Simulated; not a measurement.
# C9H18: one molecule under many settings, part 2 of 2

Gaussian basis; the settings change from run to run.

### 7 RPBE/cc-pVTZ-DK

Set apart from the defaults: D3(BJ) with three-body dispersion.

in.yaml reads:

```yaml
crystal:
  periodic: [false, false, false]
  atoms:
    - {symbol: C, position_ang: [-1.722124, -3.069924, -0.016463]}
    - {symbol: C, position_ang: [-0.666287, -2.147329, -0.600747]}
    - {symbol: C, position_ang: [-0.928117, -0.684277, -0.281112]}
    - {symbol: C, position_ang: [0.036907, 0.297441, -0.944866]}
    - {symbol: C, position_ang: [-0.396736, 1.748665, -0.727174]}
    - {symbol: C, position_ang: [-0.184472, 2.219255, 0.706779]}
    - {symbol: C, position_ang: [1.260869, 2.022669, 1.143838]}
    - {symbol: C, position_ang: [1.708402, 0.580422, 0.947189]}
    - {symbol: C, position_ang: [1.489080, 0.129069, -0.491060]}
    - {symbol: H, position_ang: [-2.715680, -2.827716, -0.404430]}
    - {symbol: H, position_ang: [-1.518741, -4.116897, -0.253223]}
    - {symbol: H, position_ang: [-1.764724, -2.978256, 1.072732]}
    - {symbol: H, position_ang: [0.317916, -2.442515, -0.223037]}
    - {symbol: H, position_ang: [-0.624364, -2.276491, -1.688949]}
    - {symbol: H, position_ang: [-1.945966, -0.431879, -0.604509]}
    - {symbol: H, position_ang: [-0.923731, -0.552405, 0.806508]}
    - {symbol: H, position_ang: [-0.000657, 0.096156, -2.023429]}
    - {symbol: H, position_ang: [0.185947, 2.393335, -1.396770]}
    - {symbol: H, position_ang: [-1.446427, 1.869616, -1.014843]}
    - {symbol: H, position_ang: [-0.846986, 1.666387, 1.382445]}
    - {symbol: H, position_ang: [-0.467432, 3.272367, 0.797500]}
    - {symbol: H, position_ang: [1.907186, 2.680057, 0.547937]}
    - {symbol: H, position_ang: [1.388374, 2.324216, 2.187930]}
    - {symbol: H, position_ang: [1.151858, -0.070134, 1.632101]}
    - {symbol: H, position_ang: [2.763888, 0.471443, 1.214184]}
    - {symbol: H, position_ang: [1.815193, -0.906518, -0.620510]}
    - {symbol: H, position_ang: [2.126823, 0.733255, -1.148020]}
basis:
  gaussian: {orbitals: cc-pVTZ-DK}
hamiltonian: {xc: {name: RPBE}, dispersion: d3bjatm}
```

Launch:

```console
dft run in.yaml --threads 4 --pin off --events-out ev --progress --plain --max-ram 66560MiB --backend cuda --devices 0, --max-vram 37GiB
```

Output:

```text
Functional definition: RPBE
  name "RPBE"
  cite "Hammer, Hansen & Nørskov, Phys. Rev. B 59, 7413 (1999) doi:10.1103/PhysRevB.59.7413"
  cite "Perdew, Burke & Ernzerhof, Phys. Rev. Lett. 77, 3865 (1996) doi:10.1103/PhysRevLett.77.3865"
  parameter kappa = 0.804
  parameter beta = 0.06672455060314922
  exchange = rpbe_x(kappa = kappa, mu = beta*pi^2/3)
  correlation = pbe_c(beta = beta)
2565 factors; their error is unknown
mean field evaluation 1: about -9606.3919 eV, gradient 1.1e2 eV
mean field evaluation 2: about -9536.6785 eV, gradient 2.0e2 eV
mean field evaluation 4: about -9634.4900 eV, gradient 1.4e1 eV
mean field evaluation 8: about -9634.9501 eV, gradient 4.7e-1 eV
mean field evaluation 16: about -9634.8891 eV, gradient 2.8e-4 eV
mean field -9634.88906783 eV, -354.0756424803 hartree, gradient 7.4e-5 eV, S^2 0.000000; 0 other end points of the search recorded, 0 dependent functions left out
reference -9634.88913186 eV, -354.0756448336 hartree; 36, 36 occupied and 486, 486 virtual orbitals, 2565 factors
Total energy: -9637.91283950 eV, -354.1867640397 hartree
Relativity: scalar
```

Run time: 8.5 s. Hardware: 1 × H100 (card shared with other runs) with 4 threads of AMD EPYC 7R13, shared host; peak host memory 2.1 GiB.

### 8 B3LYP/aug-cc-pVTZ

This run has D3(BJ) dispersion.

in.yaml, as its differences from that of step 7:

```diff
@@ -31,3 +31,3 @@
 basis:
-  gaussian: {orbitals: cc-pVTZ-DK}
-hamiltonian: {xc: {name: RPBE}, dispersion: d3bjatm}
+  gaussian: {orbitals: aug-cc-pVTZ}
+hamiltonian: {xc: {name: B3LYP}, dispersion: d3bj}
```

Same command.

Output, cut to the lines that bear on the results:

```text
Functional definition: B3LYP
  name "B3LYP"
  cite "Stephens, Devlin, Chabalowski & Frisch, J. Phys. Chem. 98, 11623 (1994) doi:10.1021/j100096a001"
  cite "Becke, Phys. Rev. A 38, 3098 (1988) doi:10.1103/PhysRevA.38.3098"
  cite "Lee, Yang & Parr, Phys. Rev. B 37, 785 (1988) doi:10.1103/PhysRevB.37.785"
  cite "Vosko, Wilk & Nusair, Can. J. Phys. 58, 1200 (1980) doi:10.1139/p80-159"
[...]
2925 factors; their error is unknown
[...]
mean field -9631.36917961 eV, -353.9462889742 hartree, gradient 1.6e-5 eV, S^2 0.000000; 0 other end points of the search recorded, 0 dependent functions left out
reference -9631.36961467 eV, -353.9463049624 hartree; 36, 36 occupied and 792, 792 virtual orbitals, 2925 factors
Total energy: -9632.56472384 eV, -353.9902244141 hartree
```

It took 14 s on 1 × H100 (card shared with other runs) with 4 threads of AMD EPYC 7R13, shared host.

### 9 B97/aug-cc-pVTZ

Options: finite nuclei.

in.yaml, as its differences from that of step 8:

```diff
@@ -31,3 +31,4 @@
 basis:
-  gaussian: {orbitals: aug-cc-pVTZ}
-hamiltonian: {xc: {name: B3LYP}, dispersion: d3bj}
+  gaussian: {orbitals: aug-cc-pVTZ, nuclear_model: gaussian}
+hamiltonian: {xc: {name: B97}}
+output: {forces: true}
```

The command is unchanged.

Output, cut to the lines that bear on the results:

```text
Functional definition: B97
  name "B97"
  cite "Becke, J. Chem. Phys. 107, 8554 (1997) doi:10.1063/1.475007"
[...]
      + integral(e_c_pw_opposite_spin*poly(b97_u_opposite, cos0, cos1, cos2))
2925 factors; their error is unknown
[...]
mean field -9627.65261154 eV, -353.8097076169 hartree, gradient 2.6e-5 eV, S^2 0.000000; 0 other end points of the search recorded, 0 dependent functions left out
[...]
reference -9627.65267106 eV, -353.8097098039 hartree; 36, 36 occupied and 792, 792 virtual orbitals, 2925 factors
Total energy: -9627.65267106 eV, -353.8097098039 hartree
Atom 0 at    -1.722124    -3.069924    -0.016463 Å, force    -0.201824    -0.209398     0.103895 eV/Å
Atom 1 at    -0.666287    -2.147329    -0.600747 Å, force     0.211292    -0.136108    -0.155419 eV/Å
Atom 2 at    -0.928117    -0.684277    -0.281112 Å, force    -0.245003     0.060362     0.157951 eV/Å
[...]
Atom 17 at     0.185947     2.393335    -1.396770 Å, force    -0.002827     0.027420    -0.025844 eV/Å
Atom 18 at    -1.446427     1.869616    -1.014843 Å, force    -0.026810     0.019813    -0.016062 eV/Å
Atom 19 at    -0.846986     1.666387     1.382445 Å, force    -0.019003     0.016509     0.022515 eV/Å
Atom 20 at    -0.467432     3.272367     0.797500 Å, force    -0.013863     0.032937     0.008858 eV/Å
Atom 21 at     1.907186     2.680057     0.547937 Å, force     0.023397     0.027210     0.002593 eV/Å
Atom 22 at     1.388374     2.324216     2.187930 Å, force     0.010273     0.016831     0.031349 eV/Å
Atom 23 at     1.151858    -0.070134     1.632101 Å, force     0.017702    -0.011347     0.028349 eV/Å
Atom 24 at     2.763888     0.471443     1.214184 Å, force     0.033561    -0.007290     0.015111 eV/Å
Atom 25 at     1.815193    -0.906518    -0.620510 Å, force     0.030927    -0.009374    -0.008775 eV/Å
Atom 26 at     2.126823     0.733255    -1.148020 Å, force     0.030529     0.000185    -0.021524 eV/Å
Dipole moment:     0.013011     0.001980    -0.010586 e Å
```

It took 22 s on 1 × H100 (card shared with other runs) with 4 threads of AMD EPYC 7R13, shared host.

Largest force 0.367 eV/Å, dipole 0.08 D.

### 10 wB97X/cc-pVTZ-DK

in.yaml, as its differences from that of step 9:

```diff
@@ -31,4 +31,4 @@
 basis:
-  gaussian: {orbitals: aug-cc-pVTZ, nuclear_model: gaussian}
-hamiltonian: {xc: {name: B97}}
+  gaussian: {orbitals: cc-pVTZ-DK}
+hamiltonian: {xc: {name: wB97X}}
 output: {forces: true}
```

Launched as before.

Output, cut to the lines that bear on the results:

```text
Functional definition: wB97X
  name "wB97X"
  cite "Chai & Head-Gordon, J. Chem. Phys. 128, 084106 (2008) doi:10.1063/1.2834918"
  cite "Becke, J. Chem. Phys. 107, 8554 (1997) doi:10.1063/1.475007"
[...]
  # The coefficients of nought are those of the uniform gas.
[...]
      + exact_x_lr(omega)
[...]
      + integral(e_c_pw_opposite_spin*poly(b97_u_opposite, 1, cos1, cos2, cos3, cos4))
2565 factors; their error is unknown
723 factors; integrals over basis functions are off by at most 8.0e-6 eV
[...]
mean field -9632.37789847 eV, -353.9833587084 hartree, gradient 3.2e-5 eV, S^2 0.000000; 0 other end points of the search recorded, 0 dependent functions left out
[...]
reference -9632.37785223 eV, -353.9833570092 hartree; 36, 36 occupied and 486, 486 virtual orbitals, 2565 factors
Total energy: -9632.37785223 eV, -353.9833570092 hartree
Relativity: scalar
[...]
Atom 17 at     0.185947     2.393335    -1.396770 Å, force    -0.031241    -0.029768     0.036044 eV/Å
Atom 18 at    -1.446427     1.869616    -1.014843 Å, force     0.058509    -0.002516     0.016483 eV/Å
Atom 19 at    -0.846986     1.666387     1.382445 Å, force     0.033006     0.028065    -0.030431 eV/Å
Atom 20 at    -0.467432     3.272367     0.797500 Å, force     0.020210    -0.066173    -0.006611 eV/Å
Atom 21 at     1.907186     2.680057     0.547937 Å, force    -0.034474    -0.035013     0.029886 eV/Å
Atom 22 at     1.388374     2.324216     2.187930 Å, force    -0.008674    -0.019974    -0.065644 eV/Å
Atom 23 at     1.151858    -0.070134     1.632101 Å, force     0.028716     0.030809    -0.029628 eV/Å
Atom 24 at     2.763888     0.471443     1.214184 Å, force    -0.066018     0.010242    -0.017364 eV/Å
Atom 25 at     1.815193    -0.906518    -0.620510 Å, force    -0.010099     0.054189     0.006910 eV/Å
Atom 26 at     2.126823     0.733255    -1.148020 Å, force    -0.028449    -0.031896     0.036033 eV/Å
Dipole moment:     0.011559     0.001212    -0.009166 e Å
```

It took 23 s on 1 × H100 (card shared with other runs) with 4 threads of AMD EPYC 7R13, shared host.

Largest force 0.206 eV/Å, dipole 0.07 D.

### 11 The runs in one table

| level | charge | multiplicity | geometry | functions | energy (eV) | time |
| --- | --- | --- | --- | --- | --- | --- |
| B3LYP5/aug-pcseg-2 | 0 | 1 | scaled | 828 | -9618.826 | 16 s |
| B3LYP5/x2c-TZVPPall | 1 | 2 | relaxed | 531 | -9618.437 | 27 s |
| BLYP/6-31G | 0 | 1 | shaken | 117 | -9592.293 | 9 s |
| B2PLYP/aug-cc-pVTZ | 0 | 1 | shaken | 828 | -9616.106 | 42 s |
| rPW86-PBE/STO-3G | 0 | 3 | relaxed | 63 | -9521.549 | 33 s |
| RPBE/cc-pVTZ-DK | 0 | 1 | relaxed | 522 | -9637.913 | 8.5 s |
| B3LYP/aug-cc-pVTZ | 0 | 1 | relaxed | 828 | -9632.565 | 14 s |
| B97/aug-cc-pVTZ | 0 | 1 | relaxed | 828 | -9627.653 | 22 s |
| wB97X/cc-pVTZ-DK | 0 | 1 | relaxed | 522 | -9632.378 | 23 s |

### 12 What came out

The summary covers parts 1 to 2.

| quantity | value |
| --- | --- |
| runs | 9 |
| quickest | RPBE/cc-pVTZ-DK, 8.5 s |
| slowest | B2PLYP/aug-cc-pVTZ, 42 s |
| spread of total energies, same state and geometry | 10.3 eV |
| dipole, same state and geometry | 0.07 to 0.08 D |

**Reading.** B2PLYP/aug-cc-pVTZ took 5 times as long as RPBE/cc-pVTZ-DK. The jobs differ in tasks and options as well as level. The totals spread over 10 eV; they can't be compared across methods or bases. At the PBE0-D4/def2-TZVP geometry and in the same state, runs without warnings or point charges leave forces up to 0.37 eV/Å (B97/aug-cc-pVTZ), against 41.2 eV/Å where the atoms were moved.
